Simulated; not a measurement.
# MoRh (P-6m2) in the unnamed code: convergence with k mesh

Aim: find how far k mesh must go before the results for MoRh settle, at r2SCAN. This setting moves, with any that are tied to it; all else stays.

All numbers are computed with the unnamed code; they aren't measurements. Logs are shortened: lines on timing, memory, paths and dates and some standing lists are left out, and cuts for length are marked.

## (1) The structure

Symmetry: P-6m2, No. 187, hexagonal system. The conventional cell has a = 2.795 Å, b = 2.795 Å, c = 4.437 Å, α = 90.00°, β = 90.00°, γ = 120.00°. Around Rh (site symmetry -6m2) lie 6 Mo at 2.74 Å and 6 Rh at 2.80 Å. Mo (site symmetry -6m2) is surrounded by 6 Rh at 2.74 Å and 6 Mo at 2.80 Å.

The cell comes from a database or a generator and needn't be the stable form of this composition.

## (2) With k mesh 3 × 3 × 2

File input.yaml:

```yaml
crystal:
  lattice:
    - [2.7954327564, 0.0, 0.0]
    - [-1.3977163782, 2.4209157816, 0.0]
    - [0.0, 0.0, 4.437367]
  atoms:
    - { symbol: Rh, position: [0.3333333333, 0.6666666667, 0.0] }
    - { symbol: Mo, position: [0.0, 0.0, 0.5] }
hamiltonian:
  xc: r2scan
  pseudopotentials: { kind: paw, source: jth }
kpoints:
  mp_grid: { grid: [3, 3, 2] }
scf:
  occupations: { method: gaussian, width: 0.05 }
output:
  forces: true
  stress: true
  eigenvalues: true
```

Potentials or basis: JTH PAW.

Command:

```
$ dft run input.yaml --threads 2 --pin off --max-ram 5632MiB --backend cpu --events-out ev --progress --plain --runs-dir out
```

Output:

```text
Warning: the checks of this Rh dataset prove no rule for summing its radial tables, as where they were carried onto another mesh than they were made on, and Gregory's rule is taken, under which a leading mesh point left out moves its sums only by what lay on the interval it spanned. That does not make them correct, and they differ from Quantum ESPRESSO's on this file; a re-export a fraction of a mesh step off can move them. hamiltonian.pseudopotentials.radial_quadrature: simpson_from_first_knot sums it by `pw.x`'s rule; on a PAW file no value gives `pw.x`'s numbers. What more to know: hamiltonian.pseudopotentials.radial_quadrature, in the input reference
Warning: the checks of this Mo dataset prove no rule for summing its radial tables, as where they were carried onto another mesh than they were made on, and Gregory's rule is taken, under which a leading mesh point left out moves its sums only by what lay on the interval it spanned. That does not make them correct, and they differ from Quantum ESPRESSO's on this file; a re-export a fraction of a mesh step off can move them. hamiltonian.pseudopotentials.radial_quadrature: simpson_from_first_knot sums it by `pw.x`'s rule; on a PAW file no value gives `pw.x`'s numbers. What more to know: hamiltonian.pseudopotentials.radial_quadrature, in the input reference
Warning: RAYON_NUM_THREADS=2 ignored (pool sized by the plan → 2); use --threads N
Engine: dft, x86_64-unknown-linux-gnu
Pseudopotentials: kind: paw
Pseudopotential: Rh, paw, valence charge 17, recommended cutoff 2100 eV (normal), Rh.paw
Pseudopotential: Mo, paw, valence charge 14, recommended cutoff 1800 eV (normal), Mo.paw
Functional definition: r2SCAN
  parameter k0 = 0.174
  parameter k1 = 0.065
  parameter a1 = 4.9479
  exchange = r2scan_x(k0 = k0, k1 = k1, a1 = a1)
  correlation = r2scan_c
Crystal: 2 atoms, lattice volume = 30.030 Å³
Basis set: ecut = 2100 eV, 6621 PW (Γ), exchange–correlation on 180×180×288 points (64 copies of the dense FFT grid, shifted against one another)
Bands: 20, of which v1, the nominal top of the filled ones, is band 16 counted from 1 (15 counted from 0)
Symmetry: 12 space group operations
Space group: P-6m2 (ITA 187), of the structure as read, at distance tolerance 3.1e-5 Å
k-points: 6 of 18 (time reversal used)
Non-local potential: Rh, projectors of the file, l = 0: 2, l = 1: 2, l = 2: 2
Non-local potential: Mo, projectors of the file, l = 0: 2, l = 1: 2, l = 2: 2
PAW form: soft (Blöchl's): semilocal exchange-correlation on the pseudo side does not see the compensation charge
PAW frozen core: Rh, regenerated for the run's functional (the file was generated under x = pbe(κ = 0.804, μ = 0.2195149727645171), c = pbe(β = 0.06672455060314922))
PAW frozen core: Mo, regenerated for the run's functional (the file was generated under x = pbe(κ = 0.804, μ = 0.2195149727645171), c = pbe(β = 0.06672455060314922))
PAW one-centre angular grid: Rh, 590 points (default); XC on 160 Gauss nodes
PAW one-centre angular grid: Mo, 590 points (default); XC on 160 Gauss nodes
Initial density: superposition of atomic densities (chi_scale 0.1, normalization cell, long waves kept (reshape's long-wave potential 0.00 eV rms))
Initial wavefunctions: pseudopotential atomic-orbital guess
Functional: x = r2scan, c = r2scan; τ floored in thin density (d = 2e-4 eV/Å³)
SCF iter   1: F=—  HF=-11372.760202 eV  |F-HF|=—  |Δ(HF+E_count)|=         —  Δρ=1.15e-1  dr2=4.42e0  dr2_τ=1.08e-1  ethr=3.10e-3  ⟨swp⟩=9.3  Hψ=773  notcnv=0
preconditioner: auto → none  [insulator: Δε(μ)=0.159 eV  Ē_g=6.245 eV  σ=0.050 eV  W_gap=0.67  n_scr=8 (ndim 8)  ℏωp=26.2 eV  f_vac=0.000  D(μ)=6.86/eV (n_scr^D=134)  ε∞_Penn≈18.7]
SCF iter   2: F=—  HF=-11374.708650 eV  |F-HF|=—  |Δ(HF+E_count)|=    1.95e0  Δρ=1.67e-1  dr2=2.00e1  dr2_τ=7.41e-1  ethr=3.10e-3  ⟨swp⟩=2.7  Hψ=300  notcnv=0  defer=1  recentre
SCF iter   3: F=—  HF=-11372.366944 eV  |F-HF|=—  |Δ(HF+E_count)|=    2.34e0  Δρ=1.14e-1  dr2=7.92e0  dr2_τ=2.27e-1  ethr=3.10e-3  ⟨swp⟩=3.0  Hψ=304  notcnv=0  defer=2
SCF iter   4: F=—  HF=-11372.195436 eV  |F-HF|=—  |Δ(HF+E_count)|=   1.72e-1  Δρ=6.79e-2  dr2=3.65e0  dr2_τ=1.11e-1  ethr=3.10e-3  ⟨swp⟩=2.3  Hψ=257  notcnv=0  defer=2
SCF iter   5: F=—  HF=-11371.926380 eV  |F-HF|=—  |Δ(HF+E_count)|=   2.69e-1  Δρ=2.39e-2  dr2=3.75e-1  dr2_τ=2.27e-3  ethr=3.10e-3  ⟨swp⟩=2.0  Hψ=179  notcnv=0  defer=3
SCF iter   6: F=—  HF=-11371.906614 eV  |F-HF|=—  |Δ(HF+E_count)|=   1.98e-2  Δρ=2.89e-2  dr2=5.90e-1  dr2_τ=2.17e-2  ethr=1.21e-3  ⟨swp⟩=2.0  Hψ=143  notcnv=0  defer=2
SCF iter   7: F=—  HF=-11371.900123 eV  |F-HF|=—  |Δ(HF+E_count)|=   6.49e-3  Δρ=1.34e-2  dr2=1.31e-1  dr2_τ=6.21e-4  ethr=1.21e-3  ⟨swp⟩=1.0  Hψ=151  notcnv=0  defer=2
SCF iter   8: F=—  HF=-11371.898787 eV  |F-HF|=—  |Δ(HF+E_count)|=   1.34e-3  Δρ=1.80e-3  dr2=1.29e-3  dr2_τ=2.92e-4  ethr=4.22e-4  ⟨swp⟩=1.0  Hψ=118  notcnv=0  defer=2
SCF iter   9: F=—  HF=-11371.898878 eV  |F-HF|=—  |Δ(HF+E_count)|=   9.11e-5  Δρ=2.49e-3  dr2=4.26e-3  dr2_τ=1.44e-4  ethr=4.17e-6  ⟨swp⟩=1.0  Hψ=118  notcnv=0  defer=2
SCF iter  10: F=—  HF=-11371.898839 eV  |F-HF|=—  |Δ(HF+E_count)|=   3.87e-5  Δρ=1.58e-3  dr2=1.57e-3  dr2_τ=2.31e-5  ethr=4.17e-6  ⟨swp⟩=1.3  Hψ=129  notcnv=0  defer=1
SCF iter  11: F=—  HF=-11371.898838 eV  |F-HF|=—  |Δ(HF+E_count)|=   7.54e-7  Δρ=1.62e-3  dr2=1.81e-3  dr2_τ=4.45e-5  ethr=4.17e-6  ⟨swp⟩=1.0  Hψ=119  notcnv=0  defer=1
SCF iter  12: F=—  HF=-11371.898814 eV  |F-HF|=—  |Δ(HF+E_count)|=   2.43e-5  Δρ=5.28e-4  dr2=1.95e-4  dr2_τ=4.10e-6  ethr=4.17e-6  ⟨swp⟩=1.0  Hψ=119  notcnv=0  defer=1
SCF iter  13: F=—  HF=-11371.898808 eV  |F-HF|=—  |Δ(HF+E_count)|=   6.19e-6  Δρ=8.91e-5  dr2=5.66e-6  dr2_τ=2.20e-7  ethr=6.30e-7  ⟨swp⟩=1.0  Hψ=119  notcnv=0  defer=1
SCF iter  14: F=—  HF=-11371.898829 eV  |F-HF|=—  |Δ(HF+E_count)|=   2.13e-5  Δρ=8.41e-6  dr2=3.16e-8  dr2_τ=7.25e-10  ethr=3.23e-10  ⟨swp⟩=5.0  Hψ=535  notcnv=0
SCF iter  15: F=-11371.898829 eV  HF=-11371.898829 eV  |F-HF|=2.26e-9  |Δ(HF+E_count)|=   2.42e-9  Δρ=2.69e-6  dr2=2.96e-9  dr2_τ=4.30e-10  ethr=1.02e-10  ⟨swp⟩=3.0  Hψ=397  notcnv=0
SCF 1 converged in 15 iterations: F = -11371.898829 eV  dr2 = 2.96e-9
SCF converged after 15 iterations
Free energy (F): -11371.898829 eV
Harris-Foulkes:  -11371.898829 eV  (|F-HF|=2.26e-9)
Internal energy: -11371.883726 eV  (E = F + TS)
E sigma→0 (E₀):  -11371.891278 eV
Entropy (-TS):   -0.015103 eV (-7.551 meV/atom)
Fermi energy:    20.822902 eV
--- Per-component energies (eV) ---
  E_band       = -184.420161
  E_kinetic    = 673.721721
  E_local      = -2904.434154  (includes V_loc(G=0)·N_el)
  E_nonlocal   = 1260.949576
  E_hartree    = 844.051047
  E_xc         = -236.607133
  E_vxc        = -354.204901  (∫ρ·V_xc dr)
  E_paw        = -6944.149022  (= ΣΔE_a)
  E_vpaw       = -576.789317  (= ΣTr[D̂ρ^β])
  E_aug_tail   = 0.000044  (compensation charges beyond the density's cutoff)
  E_vtau       = 28.234391  (kinetic-family band-sum trace: ∫τ·v_τ [+ j·A + Jᵃ·Aᵃ] dr)
  E_ewald      = -4064.826888
  E_core_change = -0.588917  (= ΣΔE_core)
  E_smearing   = -0.015103  (= −TS)
  E_closure    = -0.000000  (closes the sum)
  Σ components = -11371.898829   (vs F -11371.898829, Δ=0.00e0)
--- Forces (eV/Å), atoms counted from 1 ---
  atom   1  Rh     0.00000000    -0.00000000     0.00000000
  atom   2  Mo     0.00000000     0.00000000     0.00000000
  max |Σ_I F_I| component: 0.00e0 eV/Å
--- Stress (GPa, compression-positive) ---
        0.027888       0.000000       0.000000
        0.000000       0.027888       0.000000
        0.000000       0.000000     -18.167882
  P = ⅓ Tr σ = -6.0374 GPa (-60.374 kbar)
--- Band table (eV; the first three rows and the last of 6) ---
  k-point 0: bands = ["-59.6659", "-42.1535", "-26.9448", "-26.4408", "-26.4408", "-15.4765", "-14.8419", "-14.8419", "13.3282", "15.3744", "18.6878", "18.6878", "19.1137", "19.6783", "19.6783", "20.2198", "20.2198", "22.3741", "23.4667", "23.4667"]
  k-point 1: bands = ["-59.6657", "-42.1561", "-26.9254", "-26.4405", "-26.4405", "-15.5250", "-14.8429", "-14.8429", "15.2726", "15.3816", "18.1067", "18.5015", "18.5015", "18.9919", "18.9919", "19.4127", "21.4646", "21.4646", "23.3618", "23.3618"]
  k-point 2: bands = ["-59.6285", "-42.0148", "-26.8924", "-26.7454", "-26.5153", "-15.7380", "-15.3655", "-15.0468", "15.7317", "16.1133", "16.7664", "18.4017", "18.6709", "19.4551", "19.6950", "20.8222", "22.3180", "23.3936", "23.7556", "30.5703"]
  k-point 5: bands = ["-59.6097", "-41.9437", "-26.8715", "-26.7322", "-26.7230", "-15.6678", "-15.6584", "-15.2938", "16.7013", "16.8558", "17.2923", "17.4512", "18.3901", "19.2762", "20.4191", "20.5102", "22.2153", "23.5845", "28.7095", "30.5910"]
```

It took 5.3 s on 2 threads of Intel Xeon Platinum 8488C (Sapphire Rapids), shared host; peak memory 1 GiB.

What came out:

- Free energy: -11371.8988 eV
- Pressure: -6.0 GPa
- Band gap on the k mesh: none (metal or under the smearing width)

## (3) With k mesh 4 × 4 × 3

Changes to input.yaml since step 2:

```diff
@@ -12,3 +12,3 @@
 kpoints:
-  mp_grid: { grid: [3, 3, 2] }
+  mp_grid: { grid: [4, 4, 3] }
 scf:
```

Potentials or basis: JTH PAW.

Command:

```
$ dft run input.yaml --threads 2 --pin off --max-ram 5632MiB --backend cpu --events-out ev --progress --plain --runs-dir out
```

Wall time 5.5 s (2 threads of Intel Xeon Platinum 8488C (Sapphire Rapids), shared host); peak memory 1 GiB.

What came out:

- Free energy: -11372.4425 eV
- Pressure: -6.3 GPa
- Band gap on the k mesh: none (metal or under the smearing width)

## (4) With k mesh 5 × 5 × 3

Changes to input.yaml since step 3:

```diff
@@ -12,3 +12,3 @@
 kpoints:
-  mp_grid: { grid: [4, 4, 3] }
+  mp_grid: { grid: [5, 5, 3] }
 scf:
```

Command:

```
$ dft run input.yaml --threads 2 --pin off --max-ram 5632MiB --backend cpu --events-out ev --progress --plain --runs-dir out
```

Wall time 5.9 s (2 threads of Intel Xeon Platinum 8488C (Sapphire Rapids), shared host); peak memory 1 GiB.

Results:

* Free energy: -11372.2997 eV
* Pressure: -6.8 GPa
* Band gap on the k mesh: none (metal or under the smearing width)

## (5) With k mesh 6 × 6 × 4

Changes to input.yaml since step 4:

```diff
@@ -12,3 +12,3 @@
 kpoints:
-  mp_grid: { grid: [5, 5, 3] }
+  mp_grid: { grid: [6, 6, 4] }
 scf:
```

Command:

```
$ dft run input.yaml --threads 2 --pin off --max-ram 5632MiB --backend cpu --events-out ev --progress --plain --runs-dir out
```

It took 8.1 s on 2 threads of Intel Xeon Platinum 8488C (Sapphire Rapids), shared host; peak memory 1 GiB.

What came out:

| Item | Value |
| --- | --- |
| Free energy | -11372.3759 eV |
| Pressure | -7.7 GPa |
| Band gap on the k mesh | none (metal or under the smearing width) |

## (6) With k mesh 8 × 8 × 5

Changes to input.yaml since step 5:

```diff
@@ -12,3 +12,3 @@
 kpoints:
-  mp_grid: { grid: [6, 6, 4] }
+  mp_grid: { grid: [8, 8, 5] }
 scf:
```

Potentials or basis: JTH PAW.

Command:

```
$ dft run input.yaml --threads 2 --pin off --max-ram 5632MiB --backend cpu --events-out ev --progress --plain --runs-dir out
```

Wall time 13 s (2 threads of Intel Xeon Platinum 8488C (Sapphire Rapids), shared host); peak memory 1.1 GiB.

It converged, with:

```yaml
Free_energy: -11372.3603 eV
Pressure: -7.3 GPa
Band_gap_on_the_k_mesh: none (metal or under the smearing width)
```

## (7) With k mesh 10 × 10 × 6

Changes to input.yaml since step 6:

```diff
@@ -12,3 +12,3 @@
 kpoints:
-  mp_grid: { grid: [8, 8, 5] }
+  mp_grid: { grid: [10, 10, 6] }
 scf:
```

Command:

```
$ dft run input.yaml --threads 2 --pin off --max-ram 5632MiB --backend cpu --events-out ev --progress --plain --runs-dir out
```

Wall time 18 s (2 threads of Intel Xeon Platinum 8488C (Sapphire Rapids), shared host); peak memory 1.1 GiB.

The run converged. Its results:

- Free energy: -11372.3439 eV
- Pressure: -6.9 GPa
- Band gap on the k mesh: none (metal or under the smearing width)

## (8) With k mesh 12 × 12 × 7

Changes to input.yaml since step 7:

```diff
@@ -12,3 +12,3 @@
 kpoints:
-  mp_grid: { grid: [10, 10, 6] }
+  mp_grid: { grid: [12, 12, 7] }
 scf:
```

Command:

```
$ dft run input.yaml --threads 2 --pin off --max-ram 5632MiB --backend cpu --events-out ev --progress --plain --runs-dir out
```

Run time: 23 s. Hardware: 2 threads of Intel Xeon Platinum 8488C (Sapphire Rapids), shared host; peak memory 1.2 GiB.

The run converged. Its results:

- Free energy: -11372.3692 eV
- Pressure: -7.7 GPa
- Band gap on the k mesh: none (metal or under the smearing width)

## (9) With k mesh 15 × 15 × 8

Changes to input.yaml since step 8:

```diff
@@ -12,3 +12,3 @@
 kpoints:
-  mp_grid: { grid: [12, 12, 7] }
+  mp_grid: { grid: [15, 15, 8] }
 scf:
```

Potentials or basis: JTH PAW.

Command:

```
$ dft run input.yaml --threads 2 --pin off --max-ram 5632MiB --backend cpu --events-out ev --progress --plain --runs-dir out
```

Wall time 41 s (2 threads of Intel Xeon Platinum 8488C (Sapphire Rapids), shared host); peak memory 1.4 GiB.

It converged, with:

| Property | Result |
| --- | --- |
| Free energy | -11372.3598 eV |
| Pressure | -7.5 GPa |
| Band gap on the k mesh | none (metal or under the smearing width) |

## (10) With k mesh 18 × 18 × 10

Changes to input.yaml since step 9:

```diff
@@ -12,3 +12,3 @@
 kpoints:
-  mp_grid: { grid: [15, 15, 8] }
+  mp_grid: { grid: [18, 18, 10] }
 scf:
```

Command:

```
$ dft run input.yaml --threads 2 --pin off --max-ram 5632MiB --backend cpu --events-out ev --progress --plain --runs-dir out
```

Wall time 65 s (2 threads of Intel Xeon Platinum 8488C (Sapphire Rapids), shared host); peak memory 1.8 GiB.

It converged, with:

```
Free energy            : -11372.3645 eV
Pressure               : -7.5 GPa
Band gap on the k mesh : none (metal or under the smearing width)
```

## (11) The series at a glance

```tsv
k mesh	energy less the tightest run, at zero smearing (meV/atom)	pressure (GPa)	SCF cycles	CPU time (s)	peak memory (GiB)
3 × 3 × 2	235.82	-6.04	15	10	1
4 × 4 × 3	-37.40	-6.29	14	11	1
5 × 5 × 3	33.05	-6.79	12	11	1
6 × 6 × 4	-6.24	-7.74	10	16	1
8 × 8 × 5	1.90	-7.35	13	25	1.1
10 × 10 × 6	10.70	-6.93	11	36	1.1
12 × 12 × 7	-2.84	-7.71	9	46	1.2
15 × 15 × 8	2.52	-7.52	11	81	1.4
18 × 18 × 10	0.00	-7.51	10	130	1.8
```

Against the tightest run, the pressure stays within 0.1 GPa from 15 × 15 × 8 on. Not settled before the last step: the energy (to 1 meV/atom). Meshes of other sizes hit other points, so gaps and Fermi surfaces needn't settle smoothly. The tightest run that finished is the yardstick and may itself not be fully converged.
